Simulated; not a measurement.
**CsBe3Ag: a trial structure relaxed**

Aim: relax a trial structure of CsBe3Ag and see where it ends.

Computed with an electronic-structure code (DFT PBE, scalar-relativistic, plane waves, PAW, unless a step's input says otherwise).

### Step 1. The structure to begin with

It takes space group Pm-3m (No. 221, cubic). Conventional cell: a = 4.334 Å, b = 4.334 Å, c = 4.334 Å, α = 90.00°, β = 90.00°, γ = 90.00°. Cs (site symmetry m-3m) is surrounded by 6 Be at 2.17 Å. Be (site symmetry 4/mmm) is surrounded by 2 Cs at 2.17 Å. Ag (site symmetry m-3m) is surrounded by 12 Be at 3.06 Å.

Structure file:

```cif
data_structure
_symmetry_space_group_name_H-M 'Pm-3m'
_symmetry_Int_Tables_number 221
_cell_length_a 4.3344
_cell_length_b 4.3344
_cell_length_c 4.3344
_cell_angle_alpha 90.000
_cell_angle_beta 90.000
_cell_angle_gamma 90.000
_cell_volume 81.43
loop_
_atom_site_label
_atom_site_type_symbol
_atom_site_symmetry_multiplicity
_atom_site_Wyckoff_symbol
_atom_site_fract_x
_atom_site_fract_y
_atom_site_fract_z
_atom_site_occupancy
Cs1 Cs 1 b 0.50000 0.50000 0.50000 1
Be1 Be 3 c 0.00000 0.50000 0.50000 1
Ag1 Ag 1 a 0.00000 0.00000 0.00000 1
```

The cell is invented: species swapped into a database cell of AlCo3C (Pm-3m, No. 221), with Ag on the Al sites, Be on the Co sites and Cs on the C sites. The dimensions are guesses.

### Step 2. Probe: one point on a coarse mesh

input.yaml

```yaml
crystal:
  lattice:
    - [4.33440127, 0.0, 0.0]
    - [0.0, 4.33440127, 0.0]
    - [0.0, 0.0, 4.33440127]
  atoms:
    - { symbol: Cs, position: [0.5, 0.5, 0.5] }
    - { symbol: Be, position: [0.0, 0.5, 0.5] }
    - { symbol: Be, position: [0.5, 0.0, 0.5] }
    - { symbol: Be, position: [0.5, 0.5, 0.0] }
    - { symbol: Ag, position: [0.0, 0.0, 0.0] }
basis:
  ecutwfc: 420
kpoints:
  mp_grid: { grid: [4, 4, 4] }
hamiltonian:
  xc: pbe
scf:
  occupations: { method: gaussian, width: 0.1 }
  lower_state_search: "off"
output:
  forces: true
  stress: true
  eigenvalues: true
```

The run is started by

```console
$ dft run input.yaml --threads 1 --pin off --max-ram 2560MiB --backend cpu --events-out ev --progress --plain --runs-dir out
```

The log of the run (excerpt; [...] marks lines left out):

```text
[...]
SCF converged after 9 iterations
Free energy (F): -13524.829637 eV
[...]
E sigma→0 (E₀):  -13524.818446 eV
Entropy (-TS):   -0.022381 eV (-4.476 meV/atom)
Fermi energy:    9.666134 eV
[...]
--- Forces (eV/Å), atoms counted from 1 ---
  atom   1  Cs     0.00000000     0.00000000     0.00000000
  atom   2  Be     0.00000000    -0.00000000    -0.00000000
  atom   3  Be    -0.00000000     0.00000000     0.00000000
  atom   4  Be    -0.00000000     0.00000000     0.00000000
  atom   5  Ag    -0.00000000     0.00000000     0.00000000
[...]
--- Stress (GPa, compression-positive) ---
       22.133945       0.000000       0.000000
        0.000000      22.133945      -0.000000
        0.000000      -0.000000      22.133945
  P = ⅓ Tr σ = 22.1339 GPa (221.339 kbar)
--- Band table (eV; the first three rows and the last of 10) ---
  k-point 0: bands = ["-82.0158", "-45.4758", "-45.4758", "-45.4758", "-14.0751", "-1.8972", "-1.8972", "-1.8972", "4.6741", "5.3053", "5.3053", "5.7248", "5.7248", "5.7248", "8.6949", "8.6949", "11.3551", "11.3551", "11.3551", "12.8998", "12.8998", "12.8998"]
[...]
```

Run time: 1.1 s. Hardware: 1 thread of Intel Xeon 6975P-C (Granite Rapids), shared host; peak memory 0.39 GiB.

The probe gives pressure 22.1 GPa, largest force 0.00 eV/Å, gap on this mesh none (metal). A cheap, loose relaxation comes first.

### Step 3. Rough relaxation on the coarse mesh

Edit input.yaml of step 2 so:

```diff
@@ -24 +24,6 @@
   eigenvalues: true
+relax:
+  adjacent_minimum: "off"
+  f_tol: 0.04
+  max_steps: 70
+  cell: { stress_tol: 0.4 }
```

The run is started by

```console
$ dft run input.yaml --threads 1 --pin off --max-ram 2560MiB --backend cpu --events-out ev --progress --plain --runs-dir out
```

The log of the run:

```text
Warning: RAYON_NUM_THREADS=1 ignored (pool sized by the plan → 1); use --threads N
Engine: dft, x86_64-unknown-linux-gnu
Pseudopotentials: kind: paw
Pseudopotential: Cs, paw, valence charge 9, recommended cutoff 420 eV (normal), Cs.paw
Pseudopotential: Be, paw, valence charge 2, recommended cutoff 420 eV (normal), Be.paw
Pseudopotential: Ag, paw, valence charge 19, recommended cutoff 420 eV (normal), Ag.paw
Functional definition: PBE
  parameter kappa = 0.804
  parameter beta = 0.06672455060314922
  exchange = pbe_x(kappa = kappa, mu = beta*pi^2/3)
  correlation = pbe_c(beta = beta)
Crystal: 5 atoms, lattice volume = 81.431 Å³
Basis set: ecut = 420 eV, 1575 PW (Γ), exchange–correlation on 60×60×60 points (8 copies of the dense FFT grid, shifted against one another)
Bands: 22, of which v1, the nominal top of the filled ones, is band 17 counted from 1 (16 counted from 0)
Symmetry: 48 space group operations
Space group: Pm-3m (ITA 221), of the structure as read, at distance tolerance 4.3e-5 Å
k-points: 10 of 64
Non-local potential: Cs, projectors of the file, l = 0: 3, l = 1: 2, l = 2: 2, l = 3: 2
Non-local potential: Be, projectors of the file, l = 0: 2, l = 1: 2, l = 2: 1
Non-local potential: Ag, projectors of the file, l = 0: 3, l = 1: 2, l = 2: 2, l = 3: 1
PAW form: soft (Blöchl's): semilocal exchange-correlation on the pseudo side does not see the compensation charge
PAW one-centre angular grid: Cs, 194 points (default); XC on 64 Gauss nodes
PAW one-centre angular grid: Be, 110 points (default); XC on 64 Gauss nodes
PAW one-centre angular grid: Ag, 590 points (default); XC on 64 Gauss nodes
Initial density: superposition of atomic densities (neutral atoms: chi_scale 0, normalization atom), corrected by the library's trained network
Initial wavefunctions: pseudopotential atomic-orbital guess
Functional: x = pbe(κ = 0.804, μ = 0.2195149727645171), c = pbe(β = 0.06672455060314922)
SCF iter   1: F=—  HF=-13526.856875 eV  |F-HF|=—  |Δ(HF+E_count)|=         —  Δρ=6.10e-2  dr2=7.07e0  ethr=1.77e-3  ⟨swp⟩=7.9  Hψ=1305  notcnv=0
preconditioner: auto → Resta (q_TF=auto, 2.359 Å⁻¹)  ε∞=8.6  [insulator: Δε(μ)=0.263 eV  Ē_g=7.325 eV  σ=0.100 eV  W_gap=0.57  n_scr=18 (ndim 8)  ℏωp=20.2 eV  f_vac=0.000  D(μ)=3.65/eV (n_scr^D=26)  ε∞_Penn≈8.6]
SCF iter   2: F=—  HF=-13525.291687 eV  |F-HF|=—  |Δ(HF+E_count)|=    1.57e0  Δρ=2.81e-2  dr2=1.39e0  ethr=1.77e-3  ⟨swp⟩=3.0  Hψ=502  notcnv=0  defer=6
preconditioner: auto → Kerker (q_TF=auto, 2.359 Å⁻¹)  [metal: Δε(μ)=0.070 eV  Ē_g=7.442 eV  σ=0.100 eV  W_gap=0.38  n_scr=18 (ndim 8)  ℏωp=20.2 eV  f_vac=0.000  D(μ)=5.12/eV (n_scr^D=56)]
SCF iter   3: F=—  HF=-13524.868003 eV  |F-HF|=—  |Δ(HF+E_count)|=   4.24e-1  Δρ=1.08e-2  dr2=1.58e-1  ethr=1.77e-3  ⟨swp⟩=2.9  Hψ=453  notcnv=0  defer=5
SCF iter   4: F=—  HF=-13524.831885 eV  |F-HF|=—  |Δ(HF+E_count)|=   3.61e-2  Δρ=2.92e-3  dr2=1.14e-2  ethr=4.66e-4  ⟨swp⟩=2.4  Hψ=347  notcnv=0  defer=5
SCF iter   5: F=—  HF=-13524.829959 eV  |F-HF|=—  |Δ(HF+E_count)|=   1.93e-3  Δρ=1.37e-3  dr2=2.80e-3  ethr=3.34e-5  ⟨swp⟩=2.5  Hψ=409  notcnv=0  defer=5
SCF iter   6: F=—  HF=-13524.829331 eV  |F-HF|=—  |Δ(HF+E_count)|=   6.28e-4  Δρ=2.17e-4  dr2=3.44e-5  ethr=8.23e-6  ⟨swp⟩=2.0  Hψ=265  notcnv=0  defer=5
SCF iter   7: F=—  HF=-13524.829638 eV  |F-HF|=—  |Δ(HF+E_count)|=   3.06e-4  Δρ=6.54e-5  dr2=6.08e-6  ethr=1.01e-7  ⟨swp⟩=2.1  Hψ=330  notcnv=0  defer=5
SCF iter   8: F=—  HF=-13524.829637 eV  |F-HF|=—  |Δ(HF+E_count)|=   5.43e-7  Δρ=1.42e-5  dr2=2.59e-7  ethr=1.79e-8  ⟨swp⟩=1.9  Hψ=249  notcnv=0  defer=5
SCF iter   9: F=-13524.829637 eV  HF=-13524.829637 eV  |F-HF|=1.82e-12  |Δ(HF+E_count)|=   2.33e-8  Δρ=2.21e-6  dr2=4.18e-9  ethr=2.94e-10  ⟨swp⟩=7.4  Hψ=1012  notcnv=0
SCF 1 converged in 9 iterations: F = -13524.829637 eV  dr2 = 4.18e-9
relax step   1: F+E_penalty+E_count = -13524.82963698 eV  Δ(F+E_penalty+E_count) = +0.000e0 eV  max|allowed force component| = 1.663e-30 eV/Å  Δτ_max = 0.0000 Å  P = +22.134 GPa  Ω = 81.431 Å³  (9 SCF iters, dr2 threshold 1.00e-7 eV, accepted)
Crystal: 5 atoms, lattice volume = 93.930 Å³
Basis set: ecut = 420 eV, 1839 PW (Γ), exchange–correlation on 60×60×60 points (8 copies of the dense FFT grid, shifted against one another)
Initial density: handed on by an earlier stage of this run
Initial wavefunctions: those handed on with the density
iter 1 solved again at ethr=2.63e-3 eV; its pass at ethr=3.10e-3 eV (dr2=8.94e-1 eV) is discarded
SCF iter   1: F=—  HF=-13526.330641 eV  |F-HF|=—  |Δ(HF+E_count)|=         —  Δρ=2.16e-2  dr2=8.97e-1  ethr=2.63e-3  ⟨swp⟩=1.0  Hψ=1393  notcnv=0
preconditioner: auto → Resta (q_TF=auto, 2.303 Å⁻¹)  ε∞=7.4  [insulator: Δε(μ)=0.167 eV  Ē_g=7.392 eV  σ=0.100 eV  W_gap=0.62  n_scr=18 (ndim 8)  ℏωp=18.8 eV  f_vac=0.000  D(μ)=3.28/eV (n_scr^D=26)  ε∞_Penn≈7.4]
SCF iter   2: F=—  HF=-13526.110984 eV  |F-HF|=—  |Δ(HF+E_count)|=   2.20e-1  Δρ=8.73e-3  dr2=8.84e-2  ethr=2.63e-3  ⟨swp⟩=2.0  Hψ=355  notcnv=0
SCF iter   3: F=—  HF=-13526.083287 eV  |F-HF|=—  |Δ(HF+E_count)|=   2.77e-2  Δρ=3.03e-3  dr2=1.63e-2  ethr=2.60e-4  ⟨swp⟩=2.0  Hψ=452  notcnv=0
SCF iter   4: F=—  HF=-13526.077874 eV  |F-HF|=—  |Δ(HF+E_count)|=   5.41e-3  Δρ=5.62e-4  dr2=2.79e-4  ethr=4.81e-5  ⟨swp⟩=2.4  Hψ=313  notcnv=0
SCF iter   5: F=—  HF=-13526.078514 eV  |F-HF|=—  |Δ(HF+E_count)|=   6.40e-4  Δρ=1.73e-4  dr2=3.41e-5  ethr=8.22e-7  ⟨swp⟩=2.2  Hψ=352  notcnv=0
SCF iter   6: F=—  HF=-13526.078509 eV  |F-HF|=—  |Δ(HF+E_count)|=   5.54e-6  Δρ=3.79e-5  dr2=1.47e-6  ethr=1.00e-7  ⟨swp⟩=2.0  Hψ=260  notcnv=0
SCF iter   7: F=-13526.078508 eV  HF=-13526.078508 eV  |F-HF|=5.14e-9  |Δ(HF+E_count)|=   1.82e-7  Δρ=5.40e-6  dr2=3.23e-8  ethr=1.47e-9  ⟨swp⟩=7.9  Hψ=995  notcnv=0
SCF 2 converged in 7 iterations: F = -13526.078508 eV  dr2 = 3.23e-8
relax step   2: F+E_penalty+E_count = -13526.07850832 eV  Δ(F+E_penalty+E_count) = -1.249e0 eV  max|allowed force component| = 2.094e-30 eV/Å  Δτ_max = 0.0000 Å  P = +11.251 GPa  Ω = 93.930 Å³  energy of the carried Pulay correction = -1.816e-3 eV  (7 SCF iters, dr2 threshold 5.00e-7 eV, accepted)
Crystal: 5 atoms, lattice volume = 107.647 Å³
Basis set: ecut = 420 eV, 2103 PW (Γ), exchange–correlation on 60×60×60 points (8 copies of the dense FFT grid, shifted against one another)
iter 1 solved again at ethr=1.89e-3 eV; its pass at ethr=3.10e-3 eV (dr2=6.42e-1 eV) is discarded
SCF iter   1: F=—  HF=-13526.911313 eV  |F-HF|=—  |Δ(HF+E_count)|=         —  Δρ=1.66e-2  dr2=6.46e-1  ethr=1.89e-3  ⟨swp⟩=1.0  Hψ=1383  notcnv=0
preconditioner: auto → Resta (q_TF=auto, 2.251 Å⁻¹)  ε∞=7.4  [insulator: Δε(μ)=0.311 eV  Ē_g=6.942 eV  σ=0.100 eV  W_gap=0.65  n_scr=18 (ndim 8)  ℏωp=17.5 eV  f_vac=0.000  D(μ)=3.02/eV (n_scr^D=18)  ε∞_Penn≈7.4]
SCF iter   2: F=—  HF=-13526.752631 eV  |F-HF|=—  |Δ(HF+E_count)|=   1.59e-1  Δρ=7.13e-3  dr2=7.64e-2  ethr=1.89e-3  ⟨swp⟩=2.0  Hψ=353  notcnv=0
SCF iter   3: F=—  HF=-13526.729113 eV  |F-HF|=—  |Δ(HF+E_count)|=   2.35e-2  Δρ=2.40e-3  dr2=1.33e-2  ethr=2.25e-4  ⟨swp⟩=2.0  Hψ=451  notcnv=0
SCF iter   4: F=—  HF=-13526.724887 eV  |F-HF|=—  |Δ(HF+E_count)|=   4.23e-3  Δρ=4.33e-4  dr2=1.78e-4  ethr=3.92e-5  ⟨swp⟩=2.3  Hψ=309  notcnv=0
SCF iter   5: F=—  HF=-13526.725811 eV  |F-HF|=—  |Δ(HF+E_count)|=   9.24e-4  Δρ=1.33e-4  dr2=1.83e-5  ethr=5.24e-7  ⟨swp⟩=2.3  Hψ=374  notcnv=0
SCF iter   6: F=-13526.725808 eV  HF=-13526.725808 eV  |F-HF|=2.57e-8  |Δ(HF+E_count)|=   2.66e-6  Δρ=1.83e-5  dr2=3.54e-7  ethr=1.47e-9  ⟨swp⟩=7.3  Hψ=1169  notcnv=0
SCF 3 converged in 6 iterations: F = -13526.725808 eV  dr2 = 3.54e-7
relax step   3: F+E_penalty+E_count = -13526.72580813 eV  Δ(F+E_penalty+E_count) = -6.473e-1 eV  max|allowed force component| = 1.165e-30 eV/Å  Δτ_max = 0.0000 Å  P = +4.643 GPa  Ω = 107.647 Å³  energy of the carried Pulay correction = -3.535e-3 eV  (6 SCF iters, dr2 threshold 5.00e-7 eV, accepted)
[... 11 lines left out ...]
relax step   4: F+E_penalty+E_count = -13526.95463777 eV  Δ(F+E_penalty+E_count) = -2.288e-1 eV  max|allowed force component| = 1.211e-30 eV/Å  Δτ_max = 0.0000 Å  P = +1.149 GPa  Ω = 121.062 Å³  energy of the carried Pulay correction = -4.995e-3 eV  (6 SCF iters, dr2 threshold 5.00e-7 eV, accepted)
[... 11 lines left out ...]
relax step   5: F+E_penalty+E_count = -13526.97455220 eV  Δ(F+E_penalty+E_count) = -1.991e-2 eV  max|allowed force component| = 1.532e-30 eV/Å  Δτ_max = 0.0000 Å  P = -0.142 GPa  Ω = 127.819 Å³  energy of the carried Pulay correction = -5.662e-3 eV  (6 SCF iters, dr2 threshold 5.00e-7 eV, accepted)
[... 11 lines left out ...]
relax step   6: F+E_penalty+E_count = -13527.05112361 eV  Δ(F+E_penalty+E_count) = -7.657e-2 eV  max|allowed force component| = 1.847e-30 eV/Å  Δτ_max = 0.0000 Å  P = +0.900 GPa  Ω = 127.819 Å³  stress off target by 9.00e-1 GPa  SCF on the basis re-selected at this cell (its energy is not comparable with the rows above)  (6 SCF iters)
[... 12 lines left out ...]
relax step   7: F+E_penalty+E_count = -13527.07217716 eV  Δ(F+E_penalty+E_count) = -2.105e-2 eV  max|allowed force component| = 7.325e-30 eV/Å  Δτ_max = 0.0000 Å  P = +0.417 GPa  Ω = 133.202 Å³  energy of the carried Pulay correction = -6.207e-4 eV  (6 SCF iters, dr2 threshold 5.00e-7 eV, accepted)
[... 11 lines left out ...]
relax step   8: F+E_penalty+E_count = -13527.07930427 eV  Δ(F+E_penalty+E_count) = -7.127e-3 eV  max|allowed force component| = 1.256e-30 eV/Å  Δτ_max = 0.0000 Å  P = +0.098 GPa  Ω = 138.224 Å³  energy of the carried Pulay correction = -1.277e-3 eV  (6 SCF iters, dr2 threshold 4.35e-7 eV, accepted)
iter 1 solved again at ethr=5.38e-7 eV; its pass at ethr=3.10e-3 eV (dr2=1.83e-4 eV) is discarded
SCF iter   1: F=—  HF=-13527.080264 eV  |F-HF|=—  |Δ(HF+E_count)|=         —  Δρ=9.76e-5  dr2=1.76e-6  ethr=5.38e-7  ⟨swp⟩=3.0  Hψ=1768  notcnv=0
preconditioner: auto → Resta (q_TF=auto, 2.160 Å⁻¹)  ε∞=7.8  [insulator: Δε(μ)=0.159 eV  Ē_g=5.940 eV  σ=0.100 eV  W_gap=0.60  n_scr=26 (ndim 8)  ℏωp=15.5 eV  f_vac=0.000  D(μ)=3.17/eV (n_scr^D=18)  ε∞_Penn≈7.8]
SCF iter   2: F=—  HF=-13527.080340 eV  |F-HF|=—  |Δ(HF+E_count)|=   7.60e-5  Δρ=4.73e-5  dr2=5.89e-7  ethr=5.17e-9  ⟨swp⟩=2.0  Hψ=385  notcnv=0
SCF iter   3: F=—  HF=-13527.080354 eV  |F-HF|=—  |Δ(HF+E_count)|=   1.38e-5  Δρ=1.63e-5  dr2=5.55e-8  ethr=1.73e-9  ⟨swp⟩=2.0  Hψ=286  notcnv=0
SCF iter   4: F=—  HF=-13527.080355 eV  |F-HF|=—  |Δ(HF+E_count)|=   1.54e-6  Δρ=1.37e-6  dr2=3.63e-9  ethr=1.63e-10  ⟨swp⟩=2.0  Hψ=389  notcnv=0
SCF iter   5: F=-13527.080355 eV  HF=-13527.080355 eV  |F-HF|=8.37e-11  |Δ(HF+E_count)|=   2.24e-9  Δρ=3.23e-7  dr2=2.09e-10  ethr=9.41e-12  ⟨swp⟩=4.5  Hψ=708  notcnv=0
SCF 9 converged in 5 iterations: F = -13527.080355 eV  dr2 = 2.09e-10
relax step   9: F+E_penalty+E_count = -13527.08035533 eV  Δ(F+E_penalty+E_count) = -1.051e-3 eV  max|allowed force component| = 1.597e-30 eV/Å  Δτ_max = 0.0000 Å  P = +0.091 GPa  Ω = 138.224 Å³  stress off target by 9.09e-2 GPa  SCF on the basis re-selected at this cell (its energy is not comparable with the rows above)  (5 SCF iters)
basis re-selected at this cell: Δ(F+E_penalty+E_count) = -1.051e-3 eV, ΔP = -0.007 GPa vs the last step (what re-selecting the basis moved, of the pressure what is left beyond the Pulay correction that the steps carried, after the strain that the cell walked since its last selection, with what the two solves' SCF thresholds leave and, on support functions, any second-order correction that the steps lacked; it is no measure of the basis error at this ecutwfc). This SCF's stress stands 9.09e-2 GPa from its target on what of the cell is left free (relax.cell.stress_tol is 4.00e-1 GPa) and its largest allowed force component is 1.60e-30 eV/Å (relax.f_tol is 4.00e-2 eV/Å): within both
SCF converged after 5 iterations
Free energy (F): -13527.080355 eV
Harris-Foulkes:  -13527.080355 eV  (|F-HF|=8.37e-11)
Internal energy: -13527.064521 eV  (E = F + TS)
E sigma→0 (E₀):  -13527.072438 eV
Entropy (-TS):   -0.015834 eV (-3.167 meV/atom)
Fermi energy:    4.456565 eV
--- Per-component energies (eV) ---
  E_band       = -512.071180
  E_kinetic    = 710.964999
  E_local      = -4332.243062  (includes V_loc(G=0)·N_el)
  E_nonlocal   = 132.253393
  E_hartree    = 1912.556088
  E_xc         = -406.248269
  E_vxc        = -408.019120  (∫ρ·V_xc dr)
  E_paw        = -9149.880486  (= ΣΔE_a)
  E_vpaw       = -440.139165  (= ΣTr[D̂ρ^β])
  E_aug_tail   = 0.000308  (compensation charges beyond the density's cutoff)
  E_ewald      = -2394.467492
  E_smearing   = -0.015834  (= −TS)
  E_closure    = -0.000000  (closes the sum)
  Σ components = -13527.080355   (vs F -13527.080355, Δ=0.00e0)
--- Forces (eV/Å), atoms counted from 1 ---
  atom   1  Cs     0.00000000    -0.00000000     0.00000000
  atom   2  Be    -0.00000000    -0.00000000    -0.00000000
  atom   3  Be    -0.00000000    -0.00000000     0.00000000
  atom   4  Be     0.00000000     0.00000000     0.00000000
  atom   5  Ag     0.00000000     0.00000000    -0.00000000
  max |Σ_I F_I| component: 3.27e-30 eV/Å
--- Stress (GPa, compression-positive) ---
        0.090864       0.000000       0.000000
        0.000000       0.090864      -0.000000
        0.000000      -0.000000       0.090864
  P = ⅓ Tr σ = 0.0909 GPa (0.909 kbar)
--- Band table (eV; the first three rows and the last of 10) ---
  k-point 0: bands = ["-86.5587", "-50.0553", "-50.0553", "-50.0553", "-18.4988", "-5.8774", "-5.8774", "-5.8774", "0.2657", "0.9792", "0.9792", "1.1184", "1.1184", "1.1184", "2.7099", "2.7099", "5.7369", "5.7369", "5.7369", "6.7286", "7.1628", "7.1628"]
  k-point 1: bands = ["-86.5587", "-50.0553", "-50.0553", "-50.0553", "-18.4985", "-5.9545", "-5.8644", "-5.8644", "0.7102", "1.0188", "1.0474", "1.1022", "1.1022", "1.1215", "2.7075", "2.7752", "4.8333", "5.3376", "5.3376", "6.7659", "6.7881", "6.7881"]
  k-point 2: bands = ["-86.5587", "-50.0553", "-50.0553", "-50.0553", "-18.4981", "-6.0275", "-5.8514", "-5.8514", "1.0601", "1.0865", "1.0865", "1.1101", "1.1245", "1.3976", "2.3836", "2.7047", "4.9488", "4.9488", "5.2486", "6.1978", "6.4438", "6.8941"]
  k-point 9: bands = ["-86.5587", "-50.0553", "-50.0553", "-50.0553", "-18.4973", "-5.9506", "-5.9506", "-5.9506", "1.0552", "1.0552", "1.0552", "1.1830", "1.1830", "3.0872", "3.0872", "3.0872", "4.4259", "4.9403", "4.9403", "4.9403", "5.1648", "5.1648"]
--- Relaxed structure (7 steps of the walk, 7 accepted, 2 SCFs on fresh bases) ---
  F+E_penalty+E_count = -13527.08035533 eV   max|allowed force component| = 1.597e-30 eV/Å   (the final SCF, on the basis selected at the relaxed cell)
  cell:  # Å, volume = 138.2242 Å³
    - [5.170445785150249, -2.0463005659114384e-33, 2.3111159332646827e-33]
    - [-2.0463005659114384e-33, 5.170445785150249, 2.5679065925163143e-34]
    - [2.3111159332646827e-33, 2.5679065925163143e-34, 5.170445785150249]
  atoms:
    - { symbol: Cs, position: [0.5, 0.5, 0.5] }
    - { symbol: Be, position: [-2.7770991659890712e-36, 0.5, 0.5] }
    - { symbol: Be, position: [0.5, -4.28136121434815e-37, 0.5] }
    - { symbol: Be, position: [0.5, 0.5, -4.859923540606056e-37] }
    - { symbol: Ag, position: [9.252689728885253e-47, -1.0066984476881987e-36, -2.54567423553026e-37] }
```

It took 12 s on 1 thread of Intel Xeon 6975P-C (Granite Rapids), shared host; peak memory 0.47 GiB.

Relaxation path:

```
step  energy from step 1 (eV/cell)  largest force component (eV/Å)  pressure (GPa)  volume (Å³)
   1                        0.0000                          0.0000           22.13        81.43
   2                       -1.2489                          0.0000           11.25        93.93
   3                       -1.8962                          0.0000            4.64       107.65
   4                       -2.1250                          0.0000            1.15       121.06
   5                       -2.1449                          0.0000           -0.14       127.82
   6                       -2.2215                          0.0000            0.90       127.82
   7                       -2.2425                          0.0000            0.42       133.20
   8                       -2.2497                          0.0000            0.10       138.22
   9                       -2.2507                          0.0000            0.09       138.22
```

Step 1 is the start. Steps 6, 9 each repeat the geometry before them on a plane-wave basis chosen anew, so the energy can jump there without any move.

|  | before | after | change |
| --- | --- | --- | --- |
| a (Å) | 4.334 | 5.170 | +19.3 % |
| b (Å) | 4.334 | 5.170 | +19.3 % |
| c (Å) | 4.334 | 5.170 | +19.3 % |
| volume (Å³/atom) | 16.29 | 27.64 | +69.7 % |
| shortest distance (Å) | 2.167 | 2.585 | +19.3 % |
| space group (0.01 Å) | Pm-3m | Pm-3m | same |

The run keeps the 48 symmetry operations of the start, so it could not have lowered the symmetry.

[end of part 1 of 3]
